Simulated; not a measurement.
# YbIr2 (Fd-3m): convergence test of the plane-wave cutoff from a Python script

The task is a convergence test of the plane-wave cutoff, for YbIr2 (Fd-3m).

Computed with the Python package of the program. Level of theory: DFT LDA, plane waves, PAW.

**1. The structure**

The structure is cubic, space group Fd-3m (No. 227). Conventional cell: a = 7.477 Å, b = 7.477 Å, c = 7.477 Å, α = 90.00°, β = 90.00°, γ = 90.00°. Yb (site symmetry -43m) has 12 Ir at 3.10 Å and 4 Yb at 3.24 Å in its first shell of neighbours. Ir (site symmetry -3m) is surrounded by 6 Ir at 2.64 Å and 6 Yb at 3.10 Å.

The script holds or builds the structure itself.

**2. The script**

File run_ecut.py:

```python
# -*- coding: utf-8 -*-
from dataclasses import dataclass
import warnings

import dft as az
import pandas as pd


@dataclass(frozen=True)
class RunConfig:
    xc: str = "lda"
    k_length: int = 24
    filling: str = "cold"
    smearing_width: float = 0.15


settings = RunConfig()

warnings.simplefilter("ignore", az.DeckWarning)

cell = (
    az.Lattice.of([0.0, 3.7385, 3.7385], [3.7385, 0.0, 3.7385], [3.7385, 3.7385, 0.0])
    .atom("Yb", [0.0, 0.0, 0.0])
    .atom("Yb", [0.25, 0.25, 0.25])
    .atom("Ir", [0.625, 0.625, 0.625])
    .atom("Ir", [0.125, 0.625, 0.625])
    .atom("Ir", [0.625, 0.625, 0.125])
    .atom("Ir", [0.625, 0.125, 0.625])
)

model = (
    cell.calculation()
    .functional(settings.xc)
    .kpoints(length=settings.k_length)
    .occupations(settings.filling, width=settings.smearing_width)
)

rows = []
for value in [300, 350, 400, 450]:
    summary = model.basis(value).run(threads=1, pin="off").report
    rows.append((value, summary["free_energy_ev"] / len(summary["lattice"]["sites"]), summary["n_iterations"], summary["n_pw"]))

table = pd.DataFrame(rows, columns=["cutoff (eV)", "F/atom (eV)", "iterations", "plane waves"])
print(table.round(5).to_string(index=False))

for row in rows[:-1]:
    shift = 1000 * (row[1] - rows[-1][1])
    print(f"{row[0]}: {shift:+.2f} meV/atom" + ("  (within 5 meV)" if abs(shift) < 5 else ""))
```

**3. The calls as engine input**

The engine receives this input (first run):

```yaml
crystal:
  lattice:
    - [0.0, 3.7385, 3.7385]
    - [3.7385, 0.0, 3.7385]
    - [3.7385, 3.7385, 0.0]
  atoms:
    - { symbol: Yb, position: [0.0, 0.0, 0.0] }
    - { symbol: Yb, position: [0.25, 0.25, 0.25] }
    - { symbol: Ir, position: [0.625, 0.625, 0.625] }
    - { symbol: Ir, position: [0.125, 0.625, 0.625] }
    - { symbol: Ir, position: [0.625, 0.625, 0.125] }
    - { symbol: Ir, position: [0.625, 0.125, 0.625] }
basis:
  ecutwfc: 300.0
kpoints:
  mp_grid:
    grid: [6, 6, 6]
hamiltonian:
  xc: lda
scf:
  occupations:
    method: cold
    width: 0.15
```

**4. The run**

Started as:

```
$ python run_ecut.py
```

What it wrote:

```text
 cutoff (eV)  F/atom (eV)  iterations  plane waves
         300 -12296.27154          13         1243
         350 -12296.42385          13         1471
         400 -12296.43114          12         1917
         450 -12296.43190          11         2229
300: +160.36 meV/atom
350: +8.05 meV/atom
400: +0.76 meV/atom  (within 5 meV)
```

Wall time 32 s (1 thread of Arm Neoverse V1, shared host); peak memory 0.53 GiB.

**5. Inputs of later runs**

The engine's inputs for the other runs:

Run 2, against run 1:

```diff
@@ -14 +14 @@
-  ecutwfc: 300.0
+  ecutwfc: 350.0
```

Run 3, against run 1:

```diff
@@ -14 +14 @@
-  ecutwfc: 300.0
+  ecutwfc: 400.0
```

Run 4, against run 1:

```diff
@@ -14 +14 @@
-  ecutwfc: 300.0
+  ecutwfc: 450.0
```

**6. What each run gave**

One row for each of the 4 runs:

```
run  cutoff (eV)  energy from run 4 (meV/atom)  SCF cycles  CPU time (s)
  1          300                        160.36          13           5.6
  2          350                          8.05          13           7.5
  3          400                          0.76          12           7.9
  4          450                          0.00          11           9.3
```

Energies are free energies F = E - TS of the smeared occupations. 

**7. Results**

| quantity | value |
| --- | --- |
| runs compared | 4 |
| last run but one, from the last | +0.76 meV/atom |
| within 5 meV/atom of the last run from | 400 |

Runs 1, 2, 3: each has a cutoff under the recommended one; the sweep itself shows how far that matters. From 400 eV on it stays within 5 meV an atom of the value at 450 eV; the first row (300 eV) is off by 160.4 meV and the last but one by 0.76 meV. The energy falls steadily, as expected when plane waves are added. The last run costs about 1.7 times the first. Caveats:
- Semilocal functionals put the nearly full 4f shell of Yb too close to the Fermi level.
- The mesh is modest for a metal, so energies can be off by several to tens of meV an atom and pressures by half a GPa or more; differences at equal mesh fare better.
- Spin-orbit coupling, which matters for elements this heavy, is left out.
- Shifts are counted from the last row, which is itself no proven limit.
- The script silences the warnings on its input, which a real study should read.
